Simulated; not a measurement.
# Te3Pt2: Zn on a Pt site, part 3 of 4

Aim: put Zn on a Pt site into a supercell of Te3Pt2, relax it, and see where its spin, its levels and any extra charge sit.

DFT PBE, scalar-relativistic, plane waves, PAW. Earlier steps stand in the parts before.

## Step 4: The neutral defect

Contents of input.yaml:

```yaml
crystal:
  lattice:
    - [6.957918, -4.017536, 0.0]
    - [6.957918, 4.017536, 0.0]
    - [-2.337081, 0.0, 17.762142]
  atoms:
    - { symbol: Te, position: [0.1231929675, 0.123907669, 0.7368781303], spin: 0.2 }
    - { symbol: Te, position: [0.1235823207, 0.6412519759, 0.7363548245], spin: 0.2 }
    - { symbol: Te, position: [0.6410196851, 0.1237457641, 0.7364960534], spin: 0.2 }
    - { symbol: Te, position: [0.6292359059, 0.6300666541, 0.7326314535] }
    - { symbol: Te, position: [0.4736772819, 0.4737621735, 0.8873576413] }
    - { symbol: Te, position: [0.4712509832, 0.9729908466, 0.8872055821] }
    - { symbol: Te, position: [0.9726565812, 0.4717806345, 0.8871600407] }
    - { symbol: Te, position: [0.9689394304, 0.9694389035, 0.8831235726] }
    - { symbol: Te, position: [0.4372470911, 0.4381012331, 0.5755546843], spin: 0.2 }
    - { symbol: Te, position: [0.4382071206, 0.9278068355, 0.5730066779], spin: 0.2 }
    - { symbol: Te, position: [0.9272091507, 0.4386081081, 0.5730948738], spin: 0.2 }
    - { symbol: Te, position: [0.9355340713, 0.936394911, 0.5763376326] }
    - { symbol: Te, position: [0.3826009104, 0.3828061061, 0.2671970156] }
    - { symbol: Te, position: [0.3836655643, 0.8815200233, 0.26824475] }
    - { symbol: Te, position: [0.8813431599, 0.3838695185, 0.2682502733] }
    - { symbol: Te, position: [0.8811451642, 0.8812979673, 0.265881916] }
    - { symbol: Te, position: [0.0104025997, 0.010783758, 0.1111651051] }
    - { symbol: Te, position: [0.0098571579, 0.511811969, 0.1130429087] }
    - { symbol: Te, position: [0.5114216933, 0.0098060919, 0.1130501874] }
    - { symbol: Te, position: [0.5097524408, 0.5099020746, 0.1136963933] }
    - { symbol: Te, position: [0.0732733113, 0.0735289502, 0.4241026646] }
    - { symbol: Te, position: [0.0739408811, 0.5736712472, 0.4246042341] }
    - { symbol: Te, position: [0.5734714121, 0.0742331853, 0.4245760641] }
    - { symbol: Te, position: [0.5724322651, 0.5725027767, 0.4267270374] }
    - { symbol: Zn, position: [0.2781971692, 0.2777871669, 0.6552054827], spin: 0.2 }
    - { symbol: Pt, position: [0.2819071287, 0.7823211466, 0.6542947201] }
    - { symbol: Pt, position: [0.7813205502, 0.2826909617, 0.6543810435] }
    - { symbol: Pt, position: [0.7817826465, 0.7822190778, 0.6535302974] }
    - { symbol: Pt, position: [0.2277871916, 0.228030094, 0.3460502904] }
    - { symbol: Pt, position: [0.2259962531, 0.7284973943, 0.3458731141] }
    - { symbol: Pt, position: [0.7283308346, 0.2261660391, 0.345858502] }
    - { symbol: Pt, position: [0.7284110989, 0.7286076761, 0.3472071242] }
    - { symbol: Pt, position: [0.1682108677, 0.1685495656, 0.042318757] }
    - { symbol: Pt, position: [0.1675361349, 0.6677819715, 0.0415280677] }
    - { symbol: Pt, position: [0.6672914105, 0.1675758856, 0.04163272] }
    - { symbol: Pt, position: [0.6670278857, 0.6669178783, 0.04191997] }
    - { symbol: Pt, position: [0.3190880215, 0.319446269, 0.9574790731] }
    - { symbol: Pt, position: [0.3178889924, 0.8195074411, 0.958206407] }
    - { symbol: Pt, position: [0.8196628573, 0.3179685253, 0.9582686907] }
    - { symbol: Pt, position: [0.8187126162, 0.8190462221, 0.9573420859] }
magnetization:
  spin_polarized: true
basis:
  ecutwfc: 420
  fft_grid_basis: typed
kpoints:
  mp_grid: { grid: [2, 2, 1] }
hamiltonian:
  xc: pbe
  pseudopotentials: { kind: paw }
scf:
  occupations: { method: gaussian, width: 0.05 }
output:
  forces: true
  stress: false
  eigenvalues: true
  bader: true
  write_density: true
  volumetric_format: npy
  populations: true
```

Started as:

```
$ dft run input.yaml --threads 8 --pin off --max-ram 16384MiB --backend cpu --events-out ev --progress --plain --runs-dir out
```

Output:

```text
Warning: RAYON_NUM_THREADS=8 ignored (pool sized by the plan → 8); use --threads N
Engine: dft, x86_64-unknown-linux-gnu
Pseudopotentials: kind: paw
Pseudopotential: Te, paw, valence charge 16, recommended cutoff 420 eV (normal), Te.paw
Pseudopotential: Zn, paw, valence charge 12, recommended cutoff 420 eV (normal), Zn.paw
Pseudopotential: Pt, paw, valence charge 18, recommended cutoff 420 eV (normal), Pt.paw
Functional definition: PBE
  parameter kappa = 0.804
  parameter beta = 0.06672455060314922
  exchange = pbe_x(kappa = kappa, mu = beta*pi^2/3)
  correlation = pbe_c(beta = beta)
Crystal: 40 atoms, lattice volume = 993.035 Å³
Basis set: ecut = 420 eV, 19463 PW (Γ), exchange–correlation on 108×108×240 points (8 copies of the dense FFT grid, shifted against one another)
Bands: 401, of which v1, the nominal top of the filled ones, is band 333 counted from 1 (332 counted from 0)
Symmetry: 1 space group operations
Space group: P1 (ITA 1), of the structure as read, at distance tolerance 1.0e-4 Å
Magnetic group: BNS 1.1 (UNI 1), of the structure as read, at distance tolerance 1.0e-4 Å
k-points: 4
Non-local potential: Te, projectors of the file, l = 0: 2, l = 1: 2, l = 2: 2, l = 3: 2
Non-local potential: Zn, projectors of the file, l = 0: 2, l = 1: 2, l = 2: 3, l = 3: 1
Non-local potential: Pt, projectors of the file, l = 0: 3, l = 1: 2, l = 2: 2, l = 3: 1
PAW form: soft (Blöchl's): semilocal exchange-correlation on the pseudo side does not see the compensation charge
PAW one-centre angular grid: Te, 590 points (default); XC on 64 Gauss nodes
PAW one-centre angular grid: Zn, 590 points (default); XC on 64 Gauss nodes
PAW one-centre angular grid: Pt, 590 points (default); XC on 64 Gauss nodes
Initial density: superposition of atomic densities (chi_scale 0.1, normalization cell, long waves kept (reshape's long-wave potential 0.50 eV rms))
Starting moments: Σ|m| = 1.4 μB on 7 of 40 sites
Initial wavefunctions: pseudopotential atomic-orbital guess
Functional: x = pbe(κ = 0.804, μ = 0.2195149727645171), c = pbe(β = 0.06672455060314922)
SCF iter   1: F=—  HF=-358704.560661 eV  |F-HF|=—  |Δ(HF+E_count)|=         —  Δρ=2.95e-2 (↑2.82e-2 ↓2.95e-2)  dr2=7.44e1  dr2_m=9.49e-2  M=0.052 μB ∫|m|=0.155 μB  β_m=0.30  ethr=3.10e-3  ⟨swp⟩=6.0  Hψ=11818  notcnv=0  defer=62
Mixer restart at iter 1: flushing history
preconditioner: auto → Kerker (q_TF=auto, 2.553 Å⁻¹)  [metal: Δε(μ)=0.002 eV  Ē_g=8.692 eV  σ=0.050 eV  W_gap=0.02  n_scr=284 (ndim 8)  ℏωp=20.6 eV  f_vac=0.009  D(μ)=13.99/eV (n_scr^D=62)]
spin=Collinear: Kerker preconditioning applied to the charge; magnetization (m = ρ↑ − ρ↓) channel mixes plain (no charge-response kernel on spin).
SCF iter   2: F=—  HF=-358700.047154 eV  |F-HF|=—  |Δ(HF+E_count)|=    4.51e0  Δρ=1.73e-2 (↑1.65e-2 ↓1.73e-2)  dr2=3.94e1  dr2_m=4.72e-2  M=0.064 μB ∫|m|=0.123 μB  β_m=0.46  ethr=3.10e-3  ⟨swp⟩=2.0  Hψ=4785  notcnv=0  defer=484
preconditioner: auto → Resta (q_TF=auto, 2.553 Å⁻¹)  ε∞=6.6  [insulator: Δε(μ)=0.186 eV  Ē_g=8.747 eV  σ=0.050 eV  W_gap=0.58  n_scr=284 (ndim 8)  ℏωp=20.6 eV  f_vac=0.011  D(μ)=19.37/eV (n_scr^D=116)  ε∞_Penn≈6.6]
spin=Collinear: Resta preconditioning applied to the charge; magnetization (m = ρ↑ − ρ↓) channel mixes plain (no charge-response kernel on spin).
SCF iter   3: F=—  HF=-358697.396422 eV  |F-HF|=—  |Δ(HF+E_count)|=    2.65e0  Δρ=7.13e-3 (↑7.11e-3 ↓7.13e-3)  dr2=1.67e1  dr2_m=4.19e-3  M=0.065 μB ∫|m|=0.086 μB  β_m=0.42  ethr=3.10e-3  ⟨swp⟩=2.0  Hψ=3296  notcnv=0  defer=484
SCF iter   4: F=—  HF=-358697.021525 eV  |F-HF|=—  |Δ(HF+E_count)|=   3.75e-1  Δρ=4.61e-3 (↑4.47e-3 ↓4.61e-3)  dr2=4.22e0  dr2_m=2.40e-3  M=0.028 μB ∫|m|=0.056 μB  β_m=0.42  ethr=2.50e-3  ⟨swp⟩=2.0  Hψ=3732  notcnv=0  defer=484
SCF iter   5: F=—  HF=-358696.894172 eV  |F-HF|=—  |Δ(HF+E_count)|=   1.27e-1  Δρ=2.69e-3 (↑2.67e-3 ↓2.69e-3)  dr2=1.24e0  dr2_m=6.68e-4  M=0.021 μB ∫|m|=0.040 μB  β_m=0.40  ethr=6.34e-4  ⟨swp⟩=2.0  Hψ=3256  notcnv=0  defer=486
SCF iter   6: F=—  HF=-358696.843124 eV  |F-HF|=—  |Δ(HF+E_count)|=   5.10e-2  Δρ=1.20e-3 (↑1.20e-3 ↓1.17e-3)  dr2=7.87e-2  dr2_m=5.60e-5  M=0.008 μB ∫|m|=0.019 μB  β_m=0.46  ethr=1.87e-4  ⟨swp⟩=2.2  Hψ=3730  notcnv=0  defer=482
SCF iter   7: F=—  HF=-358696.855594 eV  |F-HF|=—  |Δ(HF+E_count)|=   1.25e-2  Δρ=5.22e-4 (↑5.22e-4 ↓5.12e-4)  dr2=2.25e-2  dr2_m=3.50e-6  M=0.003 μB ∫|m|=0.009 μB  β_m=0.60  ethr=1.18e-5  ⟨swp⟩=2.0  Hψ=3248  notcnv=0  defer=482
SCF iter   8: F=—  HF=-358696.860018 eV  |F-HF|=—  |Δ(HF+E_count)|=   4.42e-3  Δρ=2.06e-4 (↑2.04e-4 ↓2.06e-4)  dr2=2.51e-3  dr2_m=1.43e-7  M=0.001 μB ∫|m|=0.002 μB  β_m=0.58  ethr=3.38e-6  ⟨swp⟩=2.0  Hψ=4258  notcnv=0  defer=482
SCF iter   9: F=—  HF=-358696.860258 eV  |F-HF|=—  |Δ(HF+E_count)|=   2.40e-4  Δρ=1.08e-4 (↑1.08e-4 ↓1.05e-4)  dr2=1.26e-3  dr2_m=6.13e-8  M=0.000 μB ∫|m|=0.001 μB  β_m=0.58  ethr=3.78e-7  ⟨swp⟩=2.0  Hψ=4256  notcnv=0  defer=482
SCF iter  10: F=—  HF=-358696.860543 eV  |F-HF|=—  |Δ(HF+E_count)|=   2.86e-4  Δρ=4.97e-5 (↑4.97e-5 ↓4.94e-5)  dr2=2.47e-4  dr2_m=7.61e-8  M=0.000 μB ∫|m|=0.001 μB  β_m=0.76  ethr=1.90e-7  ⟨swp⟩=2.0  Hψ=4216  notcnv=0  defer=482
SCF iter  11: F=—  HF=-358696.860677 eV  |F-HF|=—  |Δ(HF+E_count)|=   1.33e-4  Δρ=2.58e-5 (↑2.58e-5 ↓2.50e-5)  dr2=4.04e-5  dr2_m=5.94e-9  M=0.000 μB ∫|m|=0.000 μB  β_m=0.77  ethr=3.71e-8  ⟨swp⟩=2.0  Hψ=4252  notcnv=0  defer=482
SCF iter  12: F=—  HF=-358696.860684 eV  |F-HF|=—  |Δ(HF+E_count)|=   7.40e-6  Δρ=1.80e-5 (↑1.79e-5 ↓1.80e-5)  dr2=2.60e-5  dr2_m=1.28e-10  M=-0.000 μB ∫|m|=0.000 μB  β_m=0.66  ethr=6.06e-9  ⟨swp⟩=2.0  Hψ=5752  notcnv=0  defer=482
SCF iter  13: F=—  HF=-358696.860685 eV  |F-HF|=—  |Δ(HF+E_count)|=   1.37e-6  Δρ=5.61e-6 (↑5.51e-6 ↓5.61e-6)  dr2=7.40e-6  dr2_m=9.00e-11  M=-0.000 μB ∫|m|=0.000 μB  β_m=0.78  ethr=3.90e-9  ⟨swp⟩=2.0  Hψ=4224  notcnv=0  defer=482
SCF iter  14: F=—  HF=-358696.860687 eV  |F-HF|=—  |Δ(HF+E_count)|=   1.55e-6  Δρ=3.90e-6 (↑3.87e-6 ↓3.90e-6)  dr2=4.03e-6  dr2_m=4.79e-11  M=-0.000 μB ∫|m|=0.000 μB  β_m=0.67  ethr=1.11e-9  ⟨swp⟩=2.0  Hψ=3802  notcnv=0  defer=482
SCF iter  15: F=—  HF=-358696.860687 eV  |F-HF|=—  |Δ(HF+E_count)|=   7.81e-8  Δρ=1.50e-6 (↑1.50e-6 ↓1.48e-6)  dr2=4.14e-7  dr2_m=2.16e-11  M=-0.000 μB ∫|m|=0.000 μB  β_m=0.68  ethr=6.04e-10  ⟨swp⟩=1.0  Hψ=3208  notcnv=0  defer=482
SCF iter  16: F=—  HF=-358696.860687 eV  |F-HF|=—  |Δ(HF+E_count)|=   9.28e-8  Δρ=1.09e-6 (↑1.09e-6 ↓1.08e-6)  dr2=3.09e-7  dr2_m=5.37e-12  M=-0.000 μB ∫|m|=0.000 μB  β_m=0.69  ethr=6.22e-11  ⟨swp⟩=2.0  Hψ=3245  notcnv=0  defer=482
SCF iter  17: F=—  HF=-358696.860687 eV  |F-HF|=—  |Δ(HF+E_count)|=   6.58e-9  Δρ=8.15e-7 (↑8.15e-7 ↓8.13e-7)  dr2=1.14e-7  dr2_m=1.74e-12  M=-0.000 μB ∫|m|=0.000 μB  β_m=0.65  ethr=4.63e-11  ⟨swp⟩=1.0  Hψ=3208  notcnv=0  defer=482
SCF iter  18: F=-358696.860687 eV  HF=-358696.860687 eV  |F-HF|=1.47e-8  |Δ(HF+E_count)|=   1.28e-9  Δρ=5.88e-7 (↑5.86e-7 ↓5.88e-7)  dr2=1.92e-8  dr2_m=6.10e-13  M=-0.000 μB ∫|m|=0.000 μB  ethr=1.50e-11  ⟨swp⟩=13.1  Hψ=15650  notcnv=0
SCF 1 converged in 18 iterations: F = -358696.860687 eV  dr2 = 1.92e-8
WARN: the starting moments were not kept: the SCF closed with an absolute magnetisation of 5.9e-6 μB, where they sum to 1.4 μB in size (7 sites). That is at most 0.1 of that sum. Measured as dr2_m measures the in/out step, that magnetisation stands 3.5e-13 eV from none, at or under the dr2_threshold of 1.0e-7 eV: it is no larger than a step whose dr2_m would equal this threshold. The system may hold no moment; this SCF shows only that its start led to no more than that. To try another start: raise the starting moments (crystal.atoms[].spin, magnetization.per_species, magnetization.initial_magnetization, or on a non-collinear deck that types none of these the spinor_matrix: blocks that start its atoms; where the total moment is fixed, keep their sum and leave initial_magnetization as it is; typed ones take the place of any that the run laid by itself, positive ones on a crystal's lanthanoids without a Hubbard term where scf.initial_density.shell_occupations: [] is typed) or, if the notice of its spin-set hold's release reads "site moments contracting" or "site moments show no strong build", lengthen the hold (scf.mixing.spin_hold: { on: { confirm: 4 } }). Each may lead to a state that holds a moment. A second SCF, from the converged charge density, with the starting moments and any scf.initial_density.shell_occupations laid on it anew, would have followed, and was not run: the deck does not ask for one (magnetization.retry_lost_moments is false, the default). To let it run, set magnetization.retry_lost_moments: true and run the deck again, where that key's refused combinations let it; where memory then withholds it, that run's warning says so.
SCF converged after 18 iterations
Magnetization: -0.0000 μB (333.0000 up, 333.0000 down)
Absolute magnetization: 0.0000 μB (∫|ρ↑−ρ↓|, with the PAW one-centre terms)
Spin contamination: 0.0000 ħ² per cell (⟨S²⟩ above its minimum at these occupations)
Per-site moments (μB) at R_I (Å): [(-2.047931420216253e-7, 1.118840813528452), (-2.664322118206389e-7, 1.1148683770000825), (-2.613329366609092e-7, 1.1148340770830998), (-4.9032504058805594e-8, 1.1135041272714894), (5.513996736276236e-8, 1.0837261354337666), (3.433541353264729e-8, 1.0823519555176189), (4.115046260076293e-8, 1.0827243003894154), (7.308187867185381e-8, 1.08109028899632), (-3.34969210266547e-7, 1.1115046549469383), (-1.3352510509744342e-7, 1.11622725139499), (-1.2950710739147384e-7, 1.1160201676911101), (-4.2185247256812885e-8, 1.1126784382030805), (-5.710905820110659e-8, 1.114978733378728), (-3.1514802265220387e-8, 1.1135633625485468), (-3.605269904676858e-8, 1.1135266212892134), (-1.4503046879122915e-7, 1.1173258280935092), (-1.4893138797848686e-8, 1.0791924628493024), (4.0785322216126605e-8, 1.0832850237889509), (4.213795109130552e-8, 1.0831976610196892), (7.273488349476814e-8, 1.0851008620695977), (-7.196859073573618e-8, 1.111618344941972), (-2.5759660384513724e-8, 1.1102443285895665), (-2.66910440502568e-8, 1.1103859959928961), (1.5859443578587727e-8, 1.124028382880419), (1.4755973158966281e-8, 1.1357160561434414), (4.674011714102706e-8, 1.1115658009553175), (4.447508437016978e-8, 1.1115046549469383), (3.0023816919966195e-8, 1.1126784382030805), (2.0666947030391845e-8, 1.1138525861374036), (1.4469161687812568e-8, 1.111788221461035), (1.6137987218894514e-8, 1.111618344941972), (9.17731798855076e-9, 1.1102443285895665), (2.4274805706809387e-8, 1.0831976610196892), (5.053512324559408e-8, 1.0792463253578137), (5.162452066574103e-8, 1.0791924628493024), (-4.178727432208445e-8, 1.0833351129984383), (3.085752727685486e-8, 1.0837261354337666), (6.49889217391464e-8, 1.0823519555176189), (6.479436841800413e-8, 1.0827243003894154), (1.983210608103598e-8, 1.08109028899632)]
Free energy (F): -358696.860687 eV
Harris-Foulkes:  -358696.860687 eV  (|F-HF|=1.47e-8)
Internal energy: -358696.845928 eV  (E = F + TS)
E sigma→0 (E₀):  -358696.853308 eV
Entropy (-TS):   -0.014758 eV (-0.369 meV/atom)
Fermi energy:    12.851762 eV
--- Per-component energies (eV) ---
  E_band       = -9537.890754
  E_kinetic    = 14040.134272
  E_local      = -68414.600825  (includes V_loc(G=0)·N_el)
  E_nonlocal   = -3844.887778
  E_hartree    = 34820.285122
  E_xc         = -7053.533782
  E_vxc        = -7103.140506  (∫ρ·V_xc dr)
  E_paw        = -255540.175052  (= ΣΔE_a)
  E_vpaw       = -13855.976302  (= ΣTr[D̂ρ^β])
  E_aug_tail   = -0.001462  (compensation charges beyond the density's cutoff)
  E_ewald      = -72704.066423
  E_smearing   = -0.014758  (= −TS)
  E_closure    = 0.000000  (closes the sum)
  Σ components = -358696.860687   (vs F -358696.860687, Δ=0.00e0)
--- Forces (eV/Å), atoms counted from 1 ---
  atom   1  Te     0.02018154     0.00213401    -0.02150042
  atom   2  Te     0.01100003     0.01609666     0.00752492
  atom   3  Te     0.01072284    -0.00973418     0.00533689
  atom   4  Te     0.00105693    -0.00097847     0.00382324
  atom   5  Te    -0.01180468    -0.00313482    -0.01860963
  atom   6  Te    -0.00157521     0.00085861    -0.00557911
  atom   7  Te    -0.00754793    -0.00420034    -0.00513243
  atom   8  Te    -0.01570332    -0.01054457     0.02525035
  atom   9  Te     0.00241585    -0.00039509     0.01092628
  atom  10  Te    -0.01508650    -0.00849509    -0.01810234
  atom  11  Te    -0.01183446     0.00315378    -0.01844014
  atom  12  Te    -0.00561004    -0.00164117    -0.01376767
  atom  13  Te    -0.00837578     0.00047170    -0.01050336
  atom  14  Te    -0.00373162     0.00158776    -0.00280419
  atom  15  Te    -0.00366935    -0.00056037    -0.00596108
  atom  16  Te     0.00491873     0.00195664    -0.00270885
  atom  17  Te     0.00622216    -0.00044551     0.03104106
  atom  18  Te    -0.01182053    -0.00436831    -0.00287287
  atom  19  Te    -0.00818173     0.00066133    -0.00168289
  atom  20  Te    -0.02404592     0.00019741     0.01098705
  atom  21  Te     0.00049332    -0.00282005     0.00723165
  atom  22  Te    -0.00047499     0.00544039     0.00967730
  atom  23  Te    -0.00398640    -0.00625312     0.01061771
  atom  24  Te     0.00323277     0.00101092     0.00907850
  atom  25  Zn     0.02700647     0.01211520     0.00403849
  atom  26  Pt    -0.02414510    -0.01326741     0.00733726
  atom  27  Pt    -0.01558168     0.00221382     0.00420624
  atom  28  Pt     0.00718664    -0.00241181    -0.00600629
  atom  29  Pt     0.00219970    -0.00161258    -0.00883015
  atom  30  Pt     0.00054288     0.00355895     0.01204147
  atom  31  Pt     0.00218804    -0.00227175     0.00908743
  atom  32  Pt     0.01421940     0.00131806     0.00909402
  atom  33  Pt    -0.02136970    -0.00689040    -0.01224799
  atom  34  Pt    -0.01325818     0.00239241    -0.01629829
  atom  35  Pt     0.01009800    -0.00082790    -0.02956600
  atom  36  Pt     0.03364413     0.00578963     0.01116036
  atom  37  Pt     0.00670531    -0.00152971    -0.01887153
  atom  38  Pt     0.02465764    -0.00429509     0.00677086
  atom  39  Pt     0.00813319     0.02542225     0.00153525
  atom  40  Pt     0.01098942     0.00029850     0.02271318
  max |Σ_I F_I| component: 1.19e-5 eV/Å
--- Band table (eV; the first three rows and the last of 8) ---
[... 4 lines left out ...]
--- Löwdin populations: 40 sites ---
  site symbol       q [e]    m [muB]
     0     Te     16.1773    -0.0000
     1     Te     16.1431    -0.0000
     2     Te     16.1438    -0.0000
     3     Te     15.9687    -0.0000
     4     Te     15.9185     0.0000
     5     Te     15.9070     0.0000
     6     Te     15.9073     0.0000
     7     Te     15.8225     0.0000
     8     Te     16.1310    -0.0000
     9     Te     16.1850    -0.0000
    10     Te     16.1842    -0.0000
    11     Te     15.9747    -0.0000
    12     Te     15.9910    -0.0000
    13     Te     15.9900    -0.0000
    14     Te     15.9900    -0.0000
    15     Te     15.9867    -0.0000
    16     Te     15.9043    -0.0000
    17     Te     15.9006     0.0000
    18     Te     15.9002     0.0000
    19     Te     15.9297     0.0000
    20     Te     15.9684    -0.0000
    21     Te     15.9842    -0.0000
    22     Te     15.9841    -0.0000
    23     Te     15.9283     0.0000
    24     Zn     10.9058     0.0000
    25     Pt     17.7500     0.0000
    26     Pt     17.7500     0.0000
    27     Pt     17.7494     0.0000
    28     Pt     17.7711     0.0000
    29     Pt     17.7777     0.0000
    30     Pt     17.7775     0.0000
    31     Pt     17.7754     0.0000
    32     Pt     17.8909     0.0000
    33     Pt     17.8960     0.0000
    34     Pt     17.8960     0.0000
    35     Pt     17.8913    -0.0000
    36     Pt     17.8957     0.0000
    37     Pt     17.9114     0.0000
    38     Pt     17.9115     0.0000
    39     Pt     17.8931     0.0000
  spilling = 0.005461 (of n_electrons = 666.000000)
--- Bader charges: 40 sites ---
  site symbol  charge [e]  shift [e]    m [muB]
     0     Te      0.0407     0.0008     0.0000
     1     Te      0.0587     0.0007     0.0000
     2     Te      0.0583     0.0007     0.0000
     3     Te      0.2442     0.0002     0.0000
     4     Te      0.3596     0.0008     0.0000
     5     Te      0.3666     0.0008     0.0000
     6     Te      0.3664     0.0008     0.0000
     7     Te      0.4235     0.0005     0.0000
     8     Te      0.0837     0.0009     0.0000
     9     Te      0.0359     0.0008     0.0000
    10     Te      0.0362     0.0009     0.0000
    11     Te      0.2440     0.0003     0.0000
    12     Te      0.2237     0.0002     0.0000
    13     Te      0.2317     0.0002     0.0000
    14     Te      0.2317     0.0002     0.0000
    15     Te      0.2360     0.0002     0.0000
    16     Te      0.3786     0.0009     0.0000
    17     Te      0.3682     0.0008     0.0000
    18     Te      0.3685     0.0008     0.0000
    19     Te      0.3494     0.0007     0.0000
    20     Te      0.2524     0.0003     0.0000
    21     Te      0.2396     0.0003     0.0000
    22     Te      0.2398     0.0003     0.0000
    23     Te      0.2785     0.0001     0.0000
    24     Zn      0.4274     0.0039     0.0000
    25     Pt     -0.4471     0.0005     0.0000
    26     Pt     -0.4471     0.0005     0.0000
    27     Pt     -0.4459     0.0005     0.0000
    28     Pt     -0.4643     0.0005     0.0000
    29     Pt     -0.4672     0.0004     0.0000
    30     Pt     -0.4674     0.0004     0.0000
    31     Pt     -0.4652     0.0005     0.0000
    32     Pt     -0.3718     0.0009     0.0000
    33     Pt     -0.3701     0.0008     0.0000
    34     Pt     -0.3705     0.0008     0.0000
    35     Pt     -0.3538     0.0007     0.0000
    36     Pt     -0.3699     0.0008     0.0000
    37     Pt     -0.3673     0.0007     0.0000
    38     Pt     -0.3670     0.0007     0.0000
    39     Pt     -0.3688     0.0008     0.0000
  estimated error of the sums over rays = 4.5e-4 e
```

It took 72 s on 8 threads of Intel Xeon 6975P-C (Granite Rapids), shared host; peak memory 10 GiB.

Density of the defect cell less that of the perfect one in a lattice plane of the grid's cell (edges 8.03 and 8.03 Å, at 0.654 of the third edge), which holds Zn and Pt.

Ten even steps from ' ' (-3.49 e/Å³) to '@' (14.20 e/Å³):
```
..........::::....................::::..........
..........::::::::................::::::::......
............::::::::................::::::::....
..............::::::::................::::::::..
................::::::::................::::::..
..................::::....................::::..
................................................
................................................
................................................
................................................
..................................::::..........
................................::::::::::......
..........      ..................::::::::::....
..........  %%%%......................::::::::..
..........  --@@::  ....................::::::..
............        ......................::::..
................................................
................................................
................................................
................................................
```
Columns run along the first of these edges and rows up along the second, over one cell in 24 and 20 even steps from the bottom left corner. Atoms in the plane (fractional): Zn at (0.28, 0.28), Pt at (0.28, 0.78), Pt at (0.78, 0.28), Pt at (0.78, 0.78).

(Part 3 of 4 ends here.)
